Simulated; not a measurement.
**NaAs (triplet): correlated methods under varied settings**

Aim: run NaAs (triplet) at one geometry under a spread of methods and options, and see what each costs and gives.

Program: an electronic-structure code, Gaussian basis. Level of theory: the settings change from run to run. These are calculated values, not measurements.

21 further runs of the same task are left out: 7 for a known fault of the program, 5 that didn't finish, 9 set aside as unsound or not needed. Runs told in other sessions of the task aren't counted.

### 1 The system

The geometry is a PBE0/def2-TZVP stationary point (not a proven minimum) of the parent state, kept for this charge and spin. No spin-orbit coupling is included. The filled d shell of As may be among the frozen orbitals whatever the setting's name suggests.

2 atoms, charge 0, spin multiplicity 3.

Atoms are counted from 1 here; the program's logs count them from 0.

Bond lengths: As1–Na2 2.716 Å.

### 2 HF (ROHF)/aug-cc-pVDZ

The input, in.yaml:

```yaml
crystal:
  periodic: [false, false, false]
  atoms:
    - {symbol: As, position_ang: [0.000000, 0.000000, 0.000000]}
    - {symbol: Na, position_ang: [0.000000, 0.000000, 2.716500]}
basis:
  gaussian: {orbitals: aug-cc-pVDZ}
magnetization: {spin_polarized: false, initial_magnetization: 2}
hamiltonian: {xc: hf}
output: {orbitals: {seedname: orbitals}}
```

Launch:

```console
dft run in.yaml --threads 1 --pin off --events-out ev --progress --plain --max-ram 2393MiB
```

What it wrote:

```text
Functional definition: HF
  name "HF"
  cite "Fock, Z. Phys. 61, 126 (1930) doi:10.1007/BF01340294"
  parent pbe
  exchange = exact_x
  correlation = 0
679 factors; integrals over basis functions are off by at most 6.2e-4 eV
mean field evaluation 1: about -65199.0074 eV, gradient 5.7e0 eV
mean field evaluation 2: about -65199.0094 eV, gradient 5.7e0 eV
mean field evaluation 4: about -65199.1802 eV, gradient 5.9e-1 eV
mean field evaluation 8: about -65199.1825 eV, gradient 1.1e-1 eV
mean field evaluation 16: about -65198.2029 eV, gradient 5.1e0 eV
mean field evaluation 32: about -65198.5315 eV, gradient 3.4e-1 eV
mean field evaluation 64: about -65199.1032 eV, gradient 2.2e0 eV
mean field -65199.18275250 eV, -2396.0257725609 hartree, gradient 1.5e-5 eV, S^2 2.000000; 3 other end points of the search recorded, 0 dependent functions left out
reference -65199.18275250 eV, -2396.0257725609 hartree; 23, 21 occupied and 40, 42 virtual orbitals, 679 factors
Total energy: -65199.18275250 eV, -2396.0257725609 hartree
```

It took 2.4 s on 1 thread of Arm Neoverse V1, shared host.

### 3 NEVPT2(4,7)/cc-pVDZ

The input, in.yaml:

```yaml
crystal:
  periodic: [false, false, false]
  atoms:
    - {symbol: As, position_ang: [0.000000, 0.000000, 0.000000]}
    - {symbol: Na, position_ang: [0.000000, 0.000000, 2.716500]}
basis:
  gaussian: {orbitals: cc-pVDZ}
magnetization: {spin_polarized: false, initial_magnetization: 2}
correlation: {method: sc_nevpt2, electrons: outside_noble_gas, active_space: {window: {electrons: 4, orbitals: 7}}}
scf: {lower_state_search: off}
```

Launched as before.

What it wrote (excerpt; [...] marks lines left out):

```text
Functional definition: HF
  name "HF"
  cite "Fock, Z. Phys. 61, 126 (1930) doi:10.1007/BF01340294"
  parent pbe
[...]
496 factors; integrals over basis functions are off by at most 3.2e-4 eV
[...]
mean field -65199.07778758 eV, -2396.0219151713 hartree, gradient 1.4e-6 eV, S^2 2.000000; 0 other end points of the search recorded, 0 dependent functions left out
reference -65199.07778758 eV, -2396.0219151713 hartree; 23, 21 occupied and 22, 24 virtual orbitals, 496 factors
state -65199.92527474 eV, -2396.0530597499 hartree
state -65199.92527474 eV, -2396.0530597499 hartree; corrected -65201.28521588 eV, -2396.1030366652 hartree
Total energy: -65201.28521588 eV, -2396.1030366652 hartree
Checks for a lower state left out: stability, starts, cluster_reference, orbital_swaps, neighbouring_geometries, increment
```

Wall time 2.3 s (1 thread of Arm Neoverse V1, shared host).

From the report: 112 determinants; active occupations 1.96, 1.00, 1.00, 0.01, 0.01, 0.01, 0.01.

### 4 NEVPT2(4,4)/cc-pVDZ

The input, in.yaml:

```yaml
crystal:
  periodic: [false, false, false]
  atoms:
    - {symbol: As, position_ang: [0.000000, 0.000000, 0.000000]}
    - {symbol: Na, position_ang: [0.000000, 0.000000, 2.716500]}
basis:
  gaussian: {orbitals: cc-pVDZ}
magnetization: {spin_polarized: false, initial_magnetization: 2}
correlation: {method: sc_nevpt2, electrons: valence, active_space: {window: {electrons: 4, orbitals: 4}}}
```

The command is unchanged.

What it wrote:

```text
Functional definition: HF
  name "HF"
  cite "Fock, Z. Phys. 61, 126 (1930) doi:10.1007/BF01340294"
  parent pbe
  exchange = exact_x
  correlation = 0
496 factors; integrals over basis functions are off by at most 3.2e-4 eV
mean field evaluation 1: about -65198.9176 eV, gradient 5.2e0 eV
mean field evaluation 2: about -65198.9282 eV, gradient 5.2e0 eV
mean field evaluation 4: about -65199.0748 eV, gradient 6.0e-1 eV
mean field evaluation 8: about -65199.0778 eV, gradient 1.7e-3 eV
mean field evaluation 16: about -65198.3791 eV, gradient 1.1e-3 eV
mean field evaluation 32: about -65199.0184 eV, gradient 6.7e-1 eV
mean field -65199.07778758 eV, -2396.0219151713 hartree, gradient 1.4e-6 eV, S^2 2.000000; 7 other end points of the search recorded, 0 dependent functions left out
reference -65199.07778758 eV, -2396.0219151713 hartree; 23, 21 occupied and 22, 24 virtual orbitals, 496 factors
state -65199.36167193 eV, -2396.0323477289 hartree
state -65199.36167193 eV, -2396.0323477289 hartree; corrected -65201.78537812 eV, -2396.1214172884 hartree
Total energy: -65201.78537812 eV, -2396.1214172884 hartree
```

Wall time 2.2 s (1 thread of Arm Neoverse V1, shared host).

From the report: 10 determinants; active occupations 1.93, 1.00, 1.00, 0.07.

### 5 FCI states/STO-3G

The input, in.yaml:

```yaml
crystal:
  periodic: [false, false, false]
  atoms:
    - {symbol: As, position_ang: [0.000000, 0.000000, 0.000000]}
    - {symbol: Na, position_ang: [0.000000, 0.000000, 2.716500]}
basis:
  gaussian: {orbitals: STO-3G}
magnetization: {spin_polarized: false, initial_magnetization: 2}
correlation: {active_space: {window: {electrons: 6, orbitals: 8}, states: [{multiplicity: 3, weights: [1, 1, 1, 1, 1]}], fixed_orbitals: true}}
accuracy: high
scf: {lower_state_search: light}
```

The command is unchanged.

What it wrote:

```text
Functional definition: HF
  name "HF"
  cite "Fock, Z. Phys. 61, 126 (1930) doi:10.1007/BF01340294"
  parent pbe
  exchange = exact_x
  correlation = 0
357 factors; integrals over basis functions are off by at most 4.3e-9 eV
mean field evaluation 1: about -64465.3332 eV, gradient 1.1e1 eV
mean field evaluation 2: about -64465.3473 eV, gradient 1.1e1 eV
mean field evaluation 4: about -64465.7702 eV, gradient 4.8e-1 eV
mean field evaluation 8: about -64465.7713 eV, gradient 2.7e-4 eV
mean field evaluation 16: about -64465.1300 eV, gradient 1.6e0 eV
mean field -64465.77134554 eV, -2369.0734004794 hartree, gradient 4.0e-8 eV, S^2 2.000000; 2 other end points of the search recorded, 0 dependent functions left out
reference -64465.77134554 eV, -2369.0734004794 hartree; 23, 21 occupied and 4, 6 virtual orbitals, 357 factors
state -64466.00927736 eV, -2369.0821443125 hartree
state -64464.58335290 eV, -2369.0297425553 hartree
state -64464.58335290 eV, -2369.0297425553 hartree
state -64460.40151095 eV, -2368.8760626980 hartree
state -64458.88974604 eV, -2368.8205063624 hartree
Total energy: -64462.89344803 eV, -2368.9676396967 hartree
```

It took 0.42 s on 1 thread of Arm Neoverse V1, shared host.

### 6 NEVPT4(SD)(2,4)/def2-mTZVP

The input, in.yaml:

```yaml
crystal:
  periodic: [false, false, false]
  atoms:
    - {symbol: As, position_ang: [0.000000, 0.000000, 0.000000]}
    - {symbol: Na, position_ang: [0.000000, 0.000000, 2.716500]}
basis:
  gaussian: {orbitals: def2-mTZVP}
magnetization: {spin_polarized: false, initial_magnetization: 2}
correlation: {method: fic_nevpt4_sd, electrons: outside_noble_gas, active_space: {window: {electrons: 2, orbitals: 4}, states: [{multiplicity: 3, weights: [1, 0.5, 1, 1]}]}}
scf: {lower_state_search: off}
```

Same command.

What it wrote (excerpt; [...] marks lines left out):

```text
Functional definition: HF
  name "HF"
  cite "Fock, Z. Phys. 61, 126 (1930) doi:10.1007/BF01340294"
  parent pbe
[...]
716 factors; integrals over basis functions are off by at most 1.2e-7 eV
[...]
mean field -65199.71386887 eV, -2396.0452907276 hartree, gradient 1.4e-6 eV, S^2 2.000000; 0 other end points of the search recorded, 0 dependent functions left out
reference -65199.71386887 eV, -2396.0452907276 hartree; 23, 21 occupied and 27, 29 virtual orbitals, 716 factors
state -65199.25934508 eV, -2396.0285872863 hartree
state -65196.83630660 eV, -2395.9395422646 hartree
state -65196.80494940 eV, -2395.9383899089 hartree
state -65194.95735819 eV, -2395.8704921841 hartree
state -65199.25934508 eV, -2396.0285872863 hartree; corrected -65202.33790389 eV, -2396.1417222358 hartree
state -65196.83630660 eV, -2395.9395422646 hartree; corrected -65199.28323481 eV, -2396.0294652178 hartree
state -65196.80494940 eV, -2395.9383899089 hartree; corrected -65199.28109564 eV, -2396.0293866048 hartree
state -65194.95735819 eV, -2395.8704921841 hartree; corrected -65197.38900503 eV, -2395.9598535573 hartree
Total energy: -65199.61417770 eV, -2396.0416271448 hartree
Checks for a lower state left out: stability, starts, cluster_reference, orbital_swaps, neighbouring_geometries, increment
```

It took 3.1 s on 1 thread of Arm Neoverse V1, shared host.

From the report: 4 determinants; active occupations (of the averaged states) 0.71, 0.57, 0.43, 0.29.

### 7 CASSCF(6,7)/def2-SVPD

The input, in.yaml:

```yaml
crystal:
  periodic: [false, false, false]
  atoms:
    - {symbol: As, position_ang: [0.000000, 0.000000, 0.000000]}
    - {symbol: Na, position_ang: [0.000000, 0.000000, 2.716500]}
basis:
  gaussian: {orbitals: def2-SVPD, point_charges: [{charge: 0.50, position_ang: [3.380, -0.465, 0.561]}]}
magnetization: {spin_polarized: false, initial_magnetization: 2}
correlation: {active_space: {window: {electrons: 6, orbitals: 7}, states: [{multiplicity: 3, weights: [1, 1, 1]}], root: 0}}
```

Same command.

What it wrote:

```text
Functional definition: HF
  name "HF"
  cite "Fock, Z. Phys. 61, 126 (1930) doi:10.1007/BF01340294"
  parent pbe
  exchange = exact_x
  correlation = 0
842 factors; integrals over basis functions are off by at most 2.3e-7 eV
mean field evaluation 1: about -65190.8537 eV, gradient 5.7e0 eV
mean field evaluation 2: about -65190.8677 eV, gradient 5.7e0 eV
mean field evaluation 4: about -65191.0367 eV, gradient 7.7e-1 eV
mean field evaluation 8: about -65191.0408 eV, gradient 9.1e-3 eV
mean field evaluation 16: about -65190.9984 eV, gradient 7.3e-1 eV
mean field evaluation 32: about -65190.9763 eV, gradient 8.5e-1 eV
mean field evaluation 64: about -65191.0063 eV, gradient 8.6e-1 eV
mean field -65191.04080912 eV, -2395.7265616607 hartree, gradient 1.6e-6 eV, S^2 2.000000; 10 other end points of the search recorded, 0 dependent functions left out
reference -65191.04080912 eV, -2395.7265616607 hartree; 23, 21 occupied and 33, 35 virtual orbitals, 842 factors
state -65192.00223890 eV, -2395.7618935532 hartree
state -65191.49253871 eV, -2395.7431624167 hartree
state -65191.20547991 eV, -2395.7326132004 hartree
Total energy: -65192.00223890 eV, -2395.7618935532 hartree
```

Run time: 9.5 s. Hardware: 1 thread of Arm Neoverse V1, shared host.

From the report: 1,225 determinants; active occupations (of the averaged states) 1.98, 1.33, 1.33, 1.32, 0.02, 0.02, 0.02.

### 8 CCSD(T) on ROHF/def2-mTZVP

The input, in.yaml:

```yaml
crystal:
  periodic: [false, false, false]
  atoms:
    - {symbol: As, position_ang: [0.000000, 0.000000, 0.000000]}
    - {symbol: Na, position_ang: [0.000000, 0.000000, 2.716500]}
basis:
  gaussian: {orbitals: def2-mTZVP}
magnetization: {spin_polarized: false, initial_magnetization: 2}
correlation: {method: ccsd_t, electrons: all}
```

The command is unchanged.

What it wrote (excerpt; [...] marks lines left out):

```text
Functional definition: HF
  name "HF"
  cite "Fock, Z. Phys. 61, 126 (1930) doi:10.1007/BF01340294"
  parent pbe
[...]
533 factors; integrals over basis functions are off by at most 3.5e-4 eV
[...]
mean field -65199.71384994 eV, -2396.0452900319 hartree, gradient 9.6e-6 eV, S^2 2.000000; 9 other end points of the search recorded, 0 dependent functions left out
[...]
determinant -65199.71384994 eV, -2396.0452900319 hartree, with singles and doubles -65209.52912352 eV, -2396.4059946830 hartree
determinant -65198.97675916 eV, -2396.0182024452 hartree, with singles and doubles -65208.71828764 eV, -2396.3761970140 hartree
determinant -65196.90774289 eV, -2395.9421674999 hartree, with singles and doubles -65206.58010528 eV, -2396.2976202616 hartree
determinant -65196.50978534 eV, -2395.9275428299 hartree, with singles and doubles -65206.22865731 eV, -2396.2847047871 hartree
reference -65199.71384994 eV, -2396.0452900319 hartree; 23, 21 occupied and 27, 29 virtual orbitals, 533 factors
second order -9.84516988 eV of doubles, -0.07178801 eV of singles
cycle   1  -9.81397857 eV  change    1.3e-3 eV  update   1.6e-3
[...]
cycle   6  -9.81486024 eV  change    3.3e-5 eV  update   5.2e-5
perturbative correction -0.26005139 eV, -0.0095567124 hartree
Total energy: -65209.78876157 eV, -2396.4155362054 hartree
```

It took 25 s on 1 thread of Arm Neoverse V1, shared host; peak memory 0.27 GiB.

From the report: correlation -10.0749 eV; T1 0.017; largest double amplitude 0.05.

### 9 MRCISD+Q(6,5)/cc-pVDZ

The input, in.yaml:

```yaml
crystal:
  periodic: [false, false, false]
  atoms:
    - {symbol: As, position_ang: [0.000000, 0.000000, 0.000000]}
    - {symbol: Na, position_ang: [0.000000, 0.000000, 2.716500]}
basis:
  gaussian: {orbitals: cc-pVDZ, fitting: {mean_field: def2-universal-jkfit}}
magnetization: {spin_polarized: false, initial_magnetization: 2}
correlation: {method: fic_mrcisd_q, electrons: outside_noble_gas, active_space: {window: {electrons: 6, orbitals: 5}}}
```

Launched as before.

What it wrote (excerpt; [...] marks lines left out):

```text
Functional definition: HF
  name "HF"
  cite "Fock, Z. Phys. 61, 126 (1930) doi:10.1007/BF01340294"
  parent pbe
[...]
378 factors; integrals over basis functions are off by at most 2.0e-1 eV
[...]
mean field -65199.07746788 eV, -2396.0219034226 hartree, gradient 1.0e-6 eV, S^2 2.000000; 7 other end points of the search recorded, 0 dependent functions left out
reference -65199.07746788 eV, -2396.0219034226 hartree; 23, 21 occupied and 22, 24 virtual orbitals, 378 factors
state -65199.39460100 eV, -2396.0335578498 hartree
contracted CI cycle   1: correlation 0.00000000 eV, 0.0000000000 hartree, residual 9.39e0 eV
contracted CI cycle   2: correlation -2.07884824 eV, -0.0763962637 hartree, residual 1.86e0 eV
contracted CI cycle   3: correlation -2.17461364 eV, -0.0799155772 hartree, residual 4.63e-1 eV
contracted CI cycle   4: correlation -2.18223000 eV, -0.0801954733 hartree, residual 1.77e-1 eV
contracted CI cycle   5: correlation -2.18330107 eV, -0.0802348345 hartree, residual 5.79e-2 eV
contracted CI cycle   6: correlation -2.18341154 eV, -0.0802388942 hartree, residual 1.74e-2 eV
contracted CI cycle   7: correlation -2.18342098 eV, -0.0802392410 hartree, residual 4.50e-3 eV
contracted CI cycle   8: correlation -2.18342164 eV, -0.0802392654 hartree, residual 1.24e-3 eV
contracted CI cycle   9: correlation -2.18342169 eV, -0.0802392673 hartree, residual 3.86e-4 eV
state -65199.39460100 eV, -2396.0335578498 hartree; corrected -65201.71695120 eV, -2396.1189026456 hartree
Total energy: -65201.71695120 eV, -2396.1189026456 hartree
```

It took 2.9 s on 1 thread of Arm Neoverse V1, shared host.

From the report: 24 determinants; active occupations 1.99, 1.98, 1.00, 1.00, 0.02.

### 10 BCCD on UHF/def2-SVPD

The input, in.yaml:

```yaml
crystal:
  periodic: [false, false, false]
  atoms:
    - {symbol: As, position_ang: [0.000000, 0.000000, 0.000000]}
    - {symbol: Na, position_ang: [0.000000, 0.000000, 2.716500]}
basis:
  gaussian: {orbitals: def2-SVPD, fitting: {mean_field: def2-universal-jkfit}}
magnetization: {spin_polarized: true, initial_magnetization: 2}
correlation: {method: bccd, electrons: outside_noble_gas}
accuracy: high
output: {forces: true}
```

The command is unchanged.

What it wrote (excerpt; [...] marks lines left out):

```text
Functional definition: HF
  name "HF"
  cite "Fock, Z. Phys. 61, 126 (1930) doi:10.1007/BF01340294"
  parent pbe
[...]
378 factors; integrals over basis functions are off by at most 2.3e-1 eV
[...]
mean field -65190.85607331 eV, -2395.7197727449 hartree, gradient 1.3e-8 eV, S^2 2.062767; 20 other end points of the search recorded, 0 dependent functions left out
determinant -65190.85607331 eV, -2395.7197727449 hartree, with singles and doubles -65193.46089632 eV, -2395.8154982248 hartree
determinant -65190.09858053 eV, -2395.6919353985 hartree, with singles and doubles -65192.71135968 eV, -2395.7879532613 hartree
determinant -65189.22264426 eV, -2395.6597453345 hartree, with singles and doubles -65191.74510375 eV, -2395.7524440108 hartree
determinant -65189.00328983 eV, -2395.6516842078 hartree, with singles and doubles -65191.17500659 eV, -2395.7314933268 hartree
[...]
determinant -65190.09858053 eV, -2395.6919353985 hartree, with singles and doubles -65192.70923713 eV, -2395.7878752589 hartree
determinant -65189.22264426 eV, -2395.6597453345 hartree, with singles and doubles -65191.75293946 eV, -2395.7527319679 hartree
19 core orbitals not correlated: weight in the atoms' cores, before any rotation towards them, 1.000 or more for the frozen orbitals, at most 0.000 for the correlated occupied ones
reference -65190.85607331 eV, -2395.7197727449 hartree; 4, 2 occupied and 33, 35 virtual orbitals, 378 factors
second order -2.13070228 eV of doubles, -0.00000000 eV of singles
cycle   1  -2.60000299 eV  change    1.6e-3 eV  update   4.6e-3
[...]
cycle  25  -2.59952936 eV  change   4.5e-11 eV  update  7.0e-10
[...]
Total energy: -65193.45560267 eV, -2395.8153036867 hartree
Atom 0 at     0.000000     0.000000     0.000000 Å, force     0.000000    -0.000000    -0.337190 eV/Å
Atom 1 at     0.000000     0.000000     2.716500 Å, force    -0.000000     0.000000     0.337190 eV/Å
Dipole moment:     0.000000    -0.000000     1.509331 e Å
```

Run time: 25 s. Hardware: 1 thread of Arm Neoverse V1, shared host.

From the report: ⟨S²⟩ of the determinant 2.063 (pure triplet: 2.00); correlation -2.5995 eV; largest double amplitude 0.04.

### 11 All runs side by side

Where basis and cores are those of an earlier FCI/cc-pVDZ run (-65201.7429 eV), and the records show the same count of frozen orbitals and kind of state, the miss against it is given; a blank cell means that this couldn't be shown.

```csv
level,correlated,functions,energy (eV),from FCI (meV),time
HF (ROHF)/aug-cc-pVDZ,,63,-65199.1828,,2.4 s
"NEVPT2(4,7)/cc-pVDZ",outside noble gas,45,-65201.2852,457.7,2.3 s
"NEVPT2(4,4)/cc-pVDZ",valence,45,-65201.7854,,2.2 s
FCI states/STO-3G (several states),outside noble gas,27,-64462.8934,,0.42 s
"NEVPT4(SD)(2,4)/def2-mTZVP (mean of several states)",outside noble gas,50,-65199.6142,,3.1 s
"CASSCF(6,7)/def2-SVPD (lowest root of an average, beside a point charge)",,56,-65192.0022,,9.5 s
CCSD(T) on ROHF/def2-mTZVP,all,50,-65209.7888,,25 s
"MRCISD+Q(6,5)/cc-pVDZ",outside noble gas,45,-65201.7170,26.0,2.9 s
BCCD on UHF/def2-SVPD,outside noble gas,56,-65193.4556,,25 s
```

### 12 Results

| quantity | value |
| --- | --- |
| runs | 9 |
| quickest | FCI states/STO-3G (several states), 0.42 s |
| slowest | BCCD on UHF/def2-SVPD, 25 s |

BCCD on UHF/def2-SVPD took 60 times as long as FCI states/STO-3G (several states); the jobs differ in more than the method. Among the correlated runs with a miss given, it spans +26 to +458 meV.
